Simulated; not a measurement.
# W (Tungsten) (310): surface energy and levels, part 3 of 3

Aim: for W (Tungsten), compute energy, relaxation and work function or band edges of the (310) face.

DFT PBEsol, scalar-relativistic, plane waves, PAW.

## Step 5: Relaxing the (310) slab

File input.yaml:

```yaml
crystal:
  lattice:
    - [3.1543475082, 0.0, 0.0]
    - [-1.5771737541, 4.9874613288, 0.0]
    - [0.0, 0.0, 26.969907189]
  atoms:
    - { symbol: W, position: [0.3, 0.6, 0.27808772] }
    - { symbol: W, position: [0.6, 0.2, 0.3150731] }
    - { symbol: W, position: [0.9, 0.8, 0.35205848] }
    - { symbol: W, position: [0.2, 0.4, 0.38904386] }
    - { symbol: W, position: [0.5, 0.0, 0.42602924] }
    - { symbol: W, position: [0.8, 0.6, 0.46301462] }
    - { symbol: W, position: [0.1, 0.2, 0.5] }
    - { symbol: W, position: [0.4, 0.8, 0.53698538] }
    - { symbol: W, position: [0.7, 0.4, 0.57397076] }
    - { symbol: W, position: [0.0, 0.0, 0.61095614] }
    - { symbol: W, position: [0.3, 0.6, 0.64794152] }
    - { symbol: W, position: [0.6, 0.2, 0.6849269] }
    - { symbol: W, position: [0.9, 0.8, 0.72191228] }
basis:
  ecutwfc: 420
kpoints:
  mp_grid: { grid: [11, 7, 1] }
hamiltonian:
  xc: pbesol
scf:
  occupations: { method: gaussian, width: 0.1 }
output:
  forces: true
  eigenvalues: true
  write_density: true
  write_potential: true
  elf: true
  volumetric_format: npy
relax:
  adjacent_minimum: "off"
  f_tol: 0.02
  max_steps: 60
efield:
  axis: 3
  dipole_correction: true
```

Run with:

```console
$ dft run input.yaml --threads 2 --pin off --max-ram 5120MiB --backend cpu --events-out ev --progress --plain --runs-dir out
```

The log of the run:

```text
Warning: crystal.symmetry: narrowed to the stabiliser of the k-point mesh — unitary ops 2 → 1; excluded 1 operation that carries a point of the 11×7×1 mesh (shift [0, 0, 0]) off the mesh (the run samples exactly the mesh kpoints.mp_grid names, as under crystal.symmetry.detect: false, and its converged state has the mesh's symmetry, not the crystal's; ε∞, the Born charges and the force constants of a linear response (`dielectric:` by the response, `phonons.method: dfpt`) are averaged over those of the crystal's operations that the state keeps within a tolerance, where `mesh_tensors`, `unaveraged_element` or `gamma_mean_max_change_ev_ang2` stands beside them; a row that `dielectric.field_direction` solves alone is averaged likewise, with nothing beside; a Γ-centred mesh of equal divisions is mapped onto itself by every operation and keeps the whole group, as does a half-shifted one under kpoints.further_shifts: images)
Warning: RAYON_NUM_THREADS=2 ignored (pool sized by the plan → 2); use --threads N
Engine: dft, x86_64-unknown-linux-gnu
Pseudopotentials: kind: paw
Pseudopotential: W, paw, valence charge 14, recommended cutoff 420 eV (normal), W.paw
Functional definition: PBEsol
  exchange = pbesol_x
  correlation = pbesol_c
Crystal: 13 atoms, lattice volume = 424.296 Å³
Basis set: ecut = 420 eV, 8331 PW (Γ), exchange–correlation on 48×72×384 points (8 copies of the dense FFT grid, shifted against one another)
Bands: 110, of which v1, the nominal top of the filled ones, is band 91 counted from 1 (90 counted from 0)
Symmetry: 1 space group operations
k-points: 39 of 77 (time reversal used)
Non-local potential: W, projectors of the file, l = 0: 3, l = 1: 2, l = 2: 2, l = 3: 1
PAW form: soft (Blöchl's): semilocal exchange-correlation on the pseudo side does not see the compensation charge
PAW frozen core: W, regenerated for the run's functional, and the local potential with it (the file was generated under x = pbe(κ = 0.804, μ = 0.2195149727645171), c = pbe(β = 0.06672455060314922))
PAW one-centre angular grid: W, 590 points (default); XC on 64 Gauss nodes
Initial density: superposition of atomic densities (neutral atoms: chi_scale 0, normalization atom), corrected by the library's trained network
Initial wavefunctions: pseudopotential atomic-orbital guess
Functional: x = pbesol(κ = 0.804, μ = 0.12345679012345678), c = pbesol(β = 0.046)
SCF iter   1: F=—  HF=-133326.725973 eV  |F-HF|=—  |Δ(HF+E_count)|=         —  Δρ=4.01e-3  dr2=3.15e-1  ethr=1.77e-3  p=0.000 e·Å  D=3.15e-13 V/Å  ΔV_dip=-0.00 eV  dr2_dipole=4.12e-8  V_vac-E_F(+/−)=4.32/4.32 eV  ⟨swp⟩=8.7  Hψ=19873  notcnv=0
efield: sawtooth ramp at fractional position 0.9500 (placed from the atoms, in the widest stretch of the axis that holds none; the zero of the levels goes with the place), width 0.1000; the density the first Hamiltonian is built on has a dipole p = 0.000 e·Å; the dipole correction subtracts the counter field D = 3.15e-13 V/Å, which shifts the + side's vacuum level by -0.00 eV against the − side's; the planar-averaged density in the ramp window peaks in size at 3.5e-5 e/Å³
preconditioner: auto → LDOS  [metal: Δε(μ)=0.006 eV  Ē_g=4.681 eV  σ=0.100 eV  W_gap=0.03  n_scr=90 (ndim 8)  ℏωp=15.9 eV  f_vac=0.445  D(μ)=9.70/eV (n_scr^D=42)  β→1.0]
SCF iter   2: F=—  HF=-133326.723052 eV  |F-HF|=—  |Δ(HF+E_count)|=   2.92e-3  Δρ=2.21e-3  dr2=7.28e-2  ethr=1.73e-4  p=-0.000 e·Å  D=-9.16e-6 V/Å  ΔV_dip=0.00 eV  dr2_dipole=1.86e-8  V_vac-E_F(+/−)=4.20/4.20 eV  ⟨swp⟩=2.0  Hψ=6544  notcnv=0  defer=58
SCF iter   3: F=—  HF=-133326.715777 eV  |F-HF|=—  |Δ(HF+E_count)|=   7.27e-3  Δρ=7.75e-4  dr2=8.77e-3  ethr=4.00e-5  p=0.000 e·Å  D=2.17e-6 V/Å  ΔV_dip=-0.00 eV  dr2_dipole=6.41e-9  V_vac-E_F(+/−)=4.21/4.21 eV  ⟨swp⟩=2.2  Hψ=5573  notcnv=0  defer=58
SCF iter   4: F=—  HF=-133326.715488 eV  |F-HF|=—  |Δ(HF+E_count)|=   2.90e-4  Δρ=1.55e-4  dr2=2.17e-4  ethr=4.82e-6  p=-0.000 e·Å  D=-6.13e-7 V/Å  ΔV_dip=0.00 eV  dr2_dipole=7.26e-9  V_vac-E_F(+/−)=4.20/4.20 eV  ⟨swp⟩=2.8  Hψ=6172  notcnv=0  defer=42
SCF iter   5: F=—  HF=-133326.715489 eV  |F-HF|=—  |Δ(HF+E_count)|=   1.09e-6  Δρ=5.86e-5  dr2=2.32e-5  ethr=1.19e-7  p=-0.000 e·Å  D=-8.45e-7 V/Å  ΔV_dip=0.00 eV  dr2_dipole=3.91e-9  V_vac-E_F(+/−)=4.20/4.20 eV  ⟨swp⟩=2.9  Hψ=6543  notcnv=0  defer=21
iter 6 did not close the SCF: its close was put off until two iterations running show no level that it waits for move by more than its bar (scf_convergence_deferred on its scf_iter line)
SCF iter   6: F=-133326.715501 eV  HF=-133326.715500 eV  |F-HF|=4.14e-7  |Δ(HF+E_count)|=   1.16e-5  Δρ=2.04e-5  dr2=3.38e-6  ethr=5.49e-9  p=-0.000 e·Å  D=-2.19e-7 V/Å  ΔV_dip=0.00 eV  dr2_dipole=2.02e-9  V_vac-E_F(+/−)=4.20/4.20 eV  ⟨swp⟩=24.7  Hψ=50432  notcnv=0
iter 7 did not close the SCF: its close was put off until two iterations running show no level that it waits for move by more than its bar (scf_convergence_deferred on its scf_iter line)
SCF iter   7: F=-133326.715503 eV  HF=-133326.715503 eV  |F-HF|=1.67e-7  |Δ(HF+E_count)|=   2.07e-6  Δρ=5.75e-6  dr2=2.69e-7  ethr=1.86e-9  p=-0.000 e·Å  D=-1.03e-9 V/Å  ΔV_dip=0.00 eV  dr2_dipole=5.99e-12  V_vac-E_F(+/−)=4.20/4.20 eV  ⟨swp⟩=12.9  Hψ=38187  notcnv=0
SCF iter   8: F=-133326.715503 eV  HF=-133326.715503 eV  |F-HF|=7.48e-9  |Δ(HF+E_count)|=   2.77e-7  Δρ=2.01e-6  dr2=4.66e-8  ethr=1.48e-10  p=-0.000 e·Å  D=-3.16e-8 V/Å  ΔV_dip=0.00 eV  dr2_dipole=6.75e-12  V_vac-E_F(+/−)=4.19/4.19 eV  ⟨swp⟩=10.9  Hψ=33465  notcnv=0
SCF 1 converged in 8 iterations: F = -133326.715503 eV  dr2 = 4.66e-8
relax step   1: F+E_penalty+E_count = -133326.71550280 eV  Δ(F+E_penalty+E_count) = +0.000e0 eV  max|allowed force component| = 2.392e0 eV/Å  Δτ_max = 0.0000 Å  (8 SCF iters, dr2 threshold 1.00e-5 eV, accepted)
[... 12 lines left out ...]
relax step   2: F+E_penalty+E_count = -133327.26317044 eV  Δ(F+E_penalty+E_count) = -5.477e-1 eV  max|allowed force component| = 7.256e-1 eV/Å  Δτ_max = 0.1949 Å  (6 SCF iters, dr2 threshold 1.00e-4 eV, accepted)
[... 11 lines left out ...]
relax step   3: F+E_penalty+E_count = -133327.30625351 eV  Δ(F+E_penalty+E_count) = -4.308e-2 eV  max|allowed force component| = 1.844e-1 eV/Å  Δτ_max = 0.1047 Å  (7 SCF iters, dr2 threshold 3.29e-5 eV, accepted)
[... 11 lines left out ...]
relax step   4: F+E_penalty+E_count = -133327.34136863 eV  Δ(F+E_penalty+E_count) = -3.512e-2 eV  max|allowed force component| = 1.132e-1 eV/Å  Δτ_max = 0.0611 Å  (7 SCF iters, dr2 threshold 2.20e-6 eV, accepted)
[... 9 lines left out ...]
relax step   5: F+E_penalty+E_count = -133327.34299813 eV  Δ(F+E_penalty+E_count) = -1.630e-3 eV  max|allowed force component| = 4.729e-2 eV/Å  Δτ_max = 0.0227 Å  (6 SCF iters, dr2 threshold 8.28e-7 eV, accepted)
[... 8 lines left out ...]
relax step   6: F+E_penalty+E_count = -133327.34333862 eV  Δ(F+E_penalty+E_count) = -3.405e-4 eV  max|allowed force component| = 6.086e-3 eV/Å  Δτ_max = 0.0035 Å  (5 SCF iters, accepted)
WARN: The output density's exchange-correlation potential varies sharply where the density is thin. Do not read a vacuum level from v_tot or v_xc, or from such a field of the output density. On a cell that repeats whose density bears no net charge and no dipole along the vacuum's axis use v_es (v_loc + v_h of the components); under efield.dipole_correction with no amplitude use v_es + v_field, which holds any external_charges[].barrier, or the levels of the report's work_function block, which leave it out; under a non-zero efield.amplitude the vacuum is tilted and has no level; on a cell that repeats and bears such a dipole with no correction it is tilted too, and efield.dipole_correction with no amplitude gives each side of its ramp a level where efield: is served; in a cell that repeats whose density bears a net charge (total_charge, or a fill off its count) it is curved and has none; of a slab under crystal.periodic whose density bears no net charge use v_es, which has a level on each side, short of where the two are joined; of another it falls or rises all the way out and has none; of a slab beside external_charges read slab_vacuum_level instead, which it has where they leave it neutral. The grid or the basis barely resolves most such structure, and the values can differ between equally converged runs; as a rule a tighter scf.convergence.dr2_threshold does not remove it. Where the density itself ripples (under the LDA too) a higher basis.ecutwfc lessens it. The files hold the spikes' plane waves up to the density's cutoff. Files: v_tot_of_output_density and the like, and their columns of v_z.tsv (output.write_potential); v_xc_of_output_density and the like, and their columns of v_comp_z.tsv (output.write_potential_components). Measured: with its Gaussian average of σ = 0.25 Å subtracted twice, the exchange-correlation potential is over 0.1 eV at 899 of the grid points where the equally averaged density (valence and model cores) is under 1e-3 e/Å³, and 0.517 eV at the most among them, at an averaged density of 3.9e-8 e/Å³. The input density's (outcome.potential() and, of a run that writes arrays, v_tot and v_xc) is over 0.1 eV, so measured, at 132 points of its own thin density, 0.173 eV at the most. See output.write_potential in the manual, Limitations
SCF converged after 5 iterations
Free energy (F): -133327.343339 eV
Harris-Foulkes:  -133327.343339 eV  (|F-HF|=4.99e-8)
Internal energy: -133327.311951 eV  (E = F + TS)
E sigma→0 (E₀):  -133327.327645 eV
Entropy (-TS):   -0.031388 eV (-2.414 meV/atom)
Fermi energy:    8.794937 eV
Dipole field:    D = 0.000002 V/Å  (p = 0.000005 e·Å, saw-weighted, corrected)
Work function:   Φ+ = 4.1818 eV   Φ− = 4.1819 eV
Levels:          The Fermi level and band energies are counted from a zero that moves with the ramp; work functions are not
--- Per-component energies (eV) ---
  E_band       = -3551.913083
  E_kinetic    = 5846.746424
  E_local      = -243413.329276  (includes V_loc(G=0)·N_el)
  E_nonlocal   = 49.338947
  E_hartree    = 119355.857824
  E_xc         = -3440.069040
  E_vxc        = -3092.182632  (∫ρ·V_xc dr)
  E_paw        = -109670.501435  (= ΣΔE_a)
  E_vpaw       = -1654.188760  (= ΣTr[D̂ρ^β])
  E_aug_tail   = -0.000789  (compensation charges beyond the density's cutoff)
  E_efield     = 0.000000  (sawtooth field / dipole correction)
  E_vefield    = 0.000000  (∫n·V_field dr)
  E_ewald      = 97941.762096
  E_core_change = 2.883298  (= ΣΔE_core)
  E_smearing   = -0.031388  (= −TS)
  E_closure    = 0.000000  (closes the sum)
  Σ components = -133327.343339   (vs F -133327.343339, Δ=0.00e0)
--- Forces (eV/Å), atoms counted from 1 ---
  atom   1  W      0.00000368    -0.00161898     0.00466014
  atom   2  W      0.00011356    -0.00291931    -0.00608529
  atom   3  W      0.00006937     0.00221003     0.00026783
  atom   4  W     -0.00033524     0.00226788    -0.00058778
  atom   5  W      0.00031519    -0.00332600     0.00186986
  atom   6  W      0.00006513     0.00370044    -0.00416757
  atom   7  W      0.00000209     0.00000500    -0.00000270
  atom   8  W     -0.00006656    -0.00370395     0.00416605
  atom   9  W     -0.00031518     0.00332591    -0.00187445
  atom  10  W      0.00033343    -0.00226941     0.00059321
  atom  11  W     -0.00006851    -0.00221149    -0.00026544
  atom  12  W     -0.00011263     0.00291755     0.00608586
  atom  13  W     -0.00000493     0.00162263    -0.00466101
  max |Σ_I F_I| component: 1.29e-6 eV/Å
--- Band table (eV; the first three rows and the last of 39) ---
  k-point 0: bands = ["-65.2552", "-65.2205", "-65.1860", "-65.1481", "-65.1126", "-65.1037", "-65.0928", "-65.0843", "-65.0698", "-65.0414", "-65.0377", "-64.9795", "-64.9795", "-30.1642", "-30.0910", "-29.9912", "-29.9664", "-29.9295", "-29.8660", "-29.8183", "-29.7927", "-29.6959", "-29.5784", "-29.5716", "-29.5398", "-29.5256", "-29.5064", "-29.4651", "-29.4427", "-29.4259", "-29.3743", "-29.3591", "-29.3114", "-29.3034", "-29.2853", "-29.2846", "-29.2500", "-29.2153", "-29.1379", "-29.0815", "-29.0808", "-29.0409", "-28.9823", "-28.9265", "-28.9178", "-28.8992", "-28.8774", "-28.8460", "-28.7840", "-28.7739", "-28.7487", "-28.7419", "-0.6031", "0.2422", "1.4694", "2.6534", "2.7384", "3.2344", "3.6552", "3.8930", "3.8997", "4.0237", "4.1070", "4.4126", "4.4609", "4.4880", "4.5370", "5.0776", "5.2358", "5.3841", "5.7781", "6.0220", "6.0423", "6.3713", "6.9046", "6.9064", "6.9335", "7.1132", "7.1638", "7.3253", "7.3617", "7.4482", "7.4765", "7.5238", "7.6123", "7.6779", "7.7677", "8.1681", "8.2857", "8.2879", "8.4738", "8.8275", "8.8579", "9.0582", "9.1432", "9.2033", "9.2983", "9.3005", "9.4648", "9.4861", "9.5527", "9.5922", "9.7500", "9.9218", "10.2752", "10.2761", "10.5526", "10.6737", "10.8219", "10.9299"]
[... 3 lines left out ...]
--- Relaxed structure (6 steps of the walk, 6 accepted, 0 SCFs on fresh bases) ---
  F+E_penalty+E_count = -133327.34333862 eV   max|allowed force component| = 6.086e-3 eV/Å
  atoms:
    - { symbol: W, position: [0.29333199230900947, 0.5867615833430724, 0.2856619428345908] }
    - { symbol: W, position: [0.603992762709843, 0.20786986274012453, 0.3151293377815133] }
    - { symbol: W, position: [0.9010546766359588, 0.8021153085228032, 0.35147229650954714] }
    - { symbol: W, position: [0.1988888064512745, 0.3975825358126238, 0.3897440667073232] }
    - { symbol: W, position: [0.49800469058098246, -0.0036838543042542176, 0.4259002562957177] }
    - { symbol: W, position: [0.7995505318810435, 0.5989851044280101, 0.4630845200792493] }
    - { symbol: W, position: [0.09999993427458075, 0.19999997398209943, 0.5000000093273713] }
    - { symbol: W, position: [0.4004494951227125, 0.8010149031319385, 0.5369154895260899] }
    - { symbol: W, position: [0.7019953095392578, 0.40368387648129245, 0.5740997426475876] }
    - { symbol: W, position: [0.0011112408651857112, 0.002417479188280406, 0.610255925686701] }
    - { symbol: W, position: [0.29894534100453185, 0.5978847958749, 0.6485276971161715] }
    - { symbol: W, position: [0.5960071914047171, 0.19213002378876445, 0.6848706575254407] }
    - { symbol: W, position: [0.9066680272209032, 0.8132384070103462, 0.7143380579626977] }
```

Run time: 32 min. Hardware: 2 threads of AMD EPYC (Zen 3), shared host; peak memory 1.6 GiB.

Step by step:

```csv
step,energy from step 1 (eV/cell),largest force component (eV/Å)
1,0.0000,2.3919
2,-0.5477,0.7256
3,-0.5908,0.1844
4,-0.6259,0.1132
5,-0.6275,0.0473
6,-0.6278,0.0061
```

Step 1 is the start.

From the log: work function 4.18 eV.

Plane-averaged electrostatic potential energy of an electron across the slab, counted from the Fermi level:

(z (Å), V (eV)): (1.97, 4.18), (2.53, 4.18), (2.81, 4.18), (3.37, 4.18), (3.93, 4.18), (4.21, 4.17), (4.78, 4.15), (5.34, 4.06), (5.62, 3.94), (6.18, 3.27), (6.74, 0.75), (7.02, -2.58), (7.59, -10.56), (8.15, -15.07), (8.43, -14.36), (8.99, -13.44), (9.55, -12.21), (9.83, -12.47), (10.39, -12.27), (10.96, -13.25), (11.24, -12.93), (11.80, -12.77), (12.36, -12.40), (12.64, -12.48), (13.20, -12.77), (13.77, -12.77), (14.33, -12.48), (14.61, -12.40), (15.17, -12.77), (15.73, -12.93), (16.01, -13.25), (16.58, -12.27), (17.14, -12.47), (17.42, -12.21), (17.98, -13.44), (18.54, -14.36), (18.82, -15.07), (19.38, -10.56), (19.95, -2.58), (20.23, 0.75), (20.79, 3.27), (21.35, 3.94), (21.63, 4.06), (22.19, 4.15), (22.76, 4.17), (23.04, 4.18), (23.60, 4.18), (24.16, 4.18), (24.44, 4.18), (25.00, 4.18)

The maps below are laid out on this run's own conventional cell (a, b, c = 9.975, 3.154, 26.970 Å).

Density in a lattice plane of the grid's cell (edges 9.97 and 26.97 Å, at 0.000 of the third edge), which holds W.

Ten even steps from '0' (0.00 e/Å³) to '9' (4.93 e/Å³):
```
00000000
00000000
00000000
00000000
00000000
10001908
10940100
90000130
00090130
19010000
00006073
03705000
10000109
00720900
00000000
00000000
00000000
00000000
00000000
00000000
```
Columns run along the first of these edges and rows up along the second, over one cell in 8 and 20 even steps from the bottom left corner. Atoms in the plane (fractional): W at (0.29, 0.29), W at (0.60, 0.32), W at (0.90, 0.35), W at (0.20, 0.39), W at (0.50, 0.43), W at (0.80, 0.46), W at (0.10, 0.50), W at (0.40, 0.54), W at (0.70, 0.57), W at (0.00, 0.61), W at (0.30, 0.65), W at (0.60, 0.68), W at (0.91, 0.71).

ELF in the same plane.

Values, 12 rows by 6 columns:
```
0.00 0.00 0.00 0.00 0.00 0.00
0.01 0.01 0.01 0.03 0.01 0.00
0.11 0.23 0.31 0.64 0.20 0.12
0.42 0.40 0.67 0.15 0.43 0.46
0.56 0.46 0.33 0.48 0.60 0.28
0.20 0.62 0.27 0.39 0.48 0.24
0.42 0.43 0.40 0.25 0.51 0.23
0.26 0.44 0.42 0.22 0.48 0.40
0.19 0.18 0.21 0.24 0.53 0.39
0.00 0.01 0.00 0.01 0.03 0.02
0.00 0.00 0.00 0.00 0.00 0.00
0.00 0.00 0.00 0.00 0.00 0.00
```
Columns run along the first of these edges and rows up along the second, over one cell in 6 and 12 even steps from the bottom left corner. Atoms in the plane (fractional): W at (0.29, 0.29), W at (0.60, 0.32), W at (0.90, 0.35), W at (0.20, 0.39), W at (0.50, 0.43), W at (0.80, 0.46), W at (0.10, 0.50), W at (0.40, 0.54), W at (0.70, 0.57), W at (0.00, 0.61), W at (0.30, 0.65), W at (0.60, 0.68), W at (0.91, 0.71).

Both are smooth fields of the valence electrons: close to the nuclei they are not physical.

The highest ELF values outside the cores: 0.65 outside the outer layer, 1.9 Å from W; 0.57 between the atoms, 1.7 Å from W; 0.53 on the W–W line, 1.6 Å from W.

## Step 6: What the (310) slab gives

γ = (E_slab − N E_bulk) / (2A); here N = 13 and A = 15.73 Å².

|  | as cut | relaxed |
| --- | --- | --- |
| surface energy, mean of both faces | 4.42 J/m² | 4.09 J/m² |
| work function | 4.19 eV | 4.18 eV |
| dipole along +c (e·Å/cell) | 0.000 | 0.000 |

How the layers moved (bottom to top):

```csv
plane,atoms,"spacing to the next, as cut (Å)",relaxed (Å),change (%),rumpling (Å)
1,W,0.997,0.795,-20.3,0.000
2,W,0.997,0.980,-1.7,0.000
3,W,0.997,1.032,+3.5,0.000
4,W,0.997,0.975,-2.2,0.000
5,W,0.997,1.003,+0.5,0.000
6,W,0.997,0.996,-0.2,0.000
7,W,0.997,0.996,-0.2,0.000
8,W,0.997,1.003,+0.5,0.000
9,W,0.997,0.975,-2.2,0.000
10,W,0.997,1.032,+3.5,0.000
11,W,0.997,0.980,-1.7,0.000
12,W,0.997,0.795,-20.3,0.000
13,W,,,,0.000
```

## Step 7: What came out

What follows sums up all 3 parts.

```
                                quantity      value
surface energy, (310), cut with W on top  4.09 J/m²
 work function, (310), cut with W on top    4.18 eV
```

In words: The outermost spacing of (310) contracts by 20.3 %, and relaxation gains 0.324 J/m² a face. The runs treat W without spin-orbit coupling.
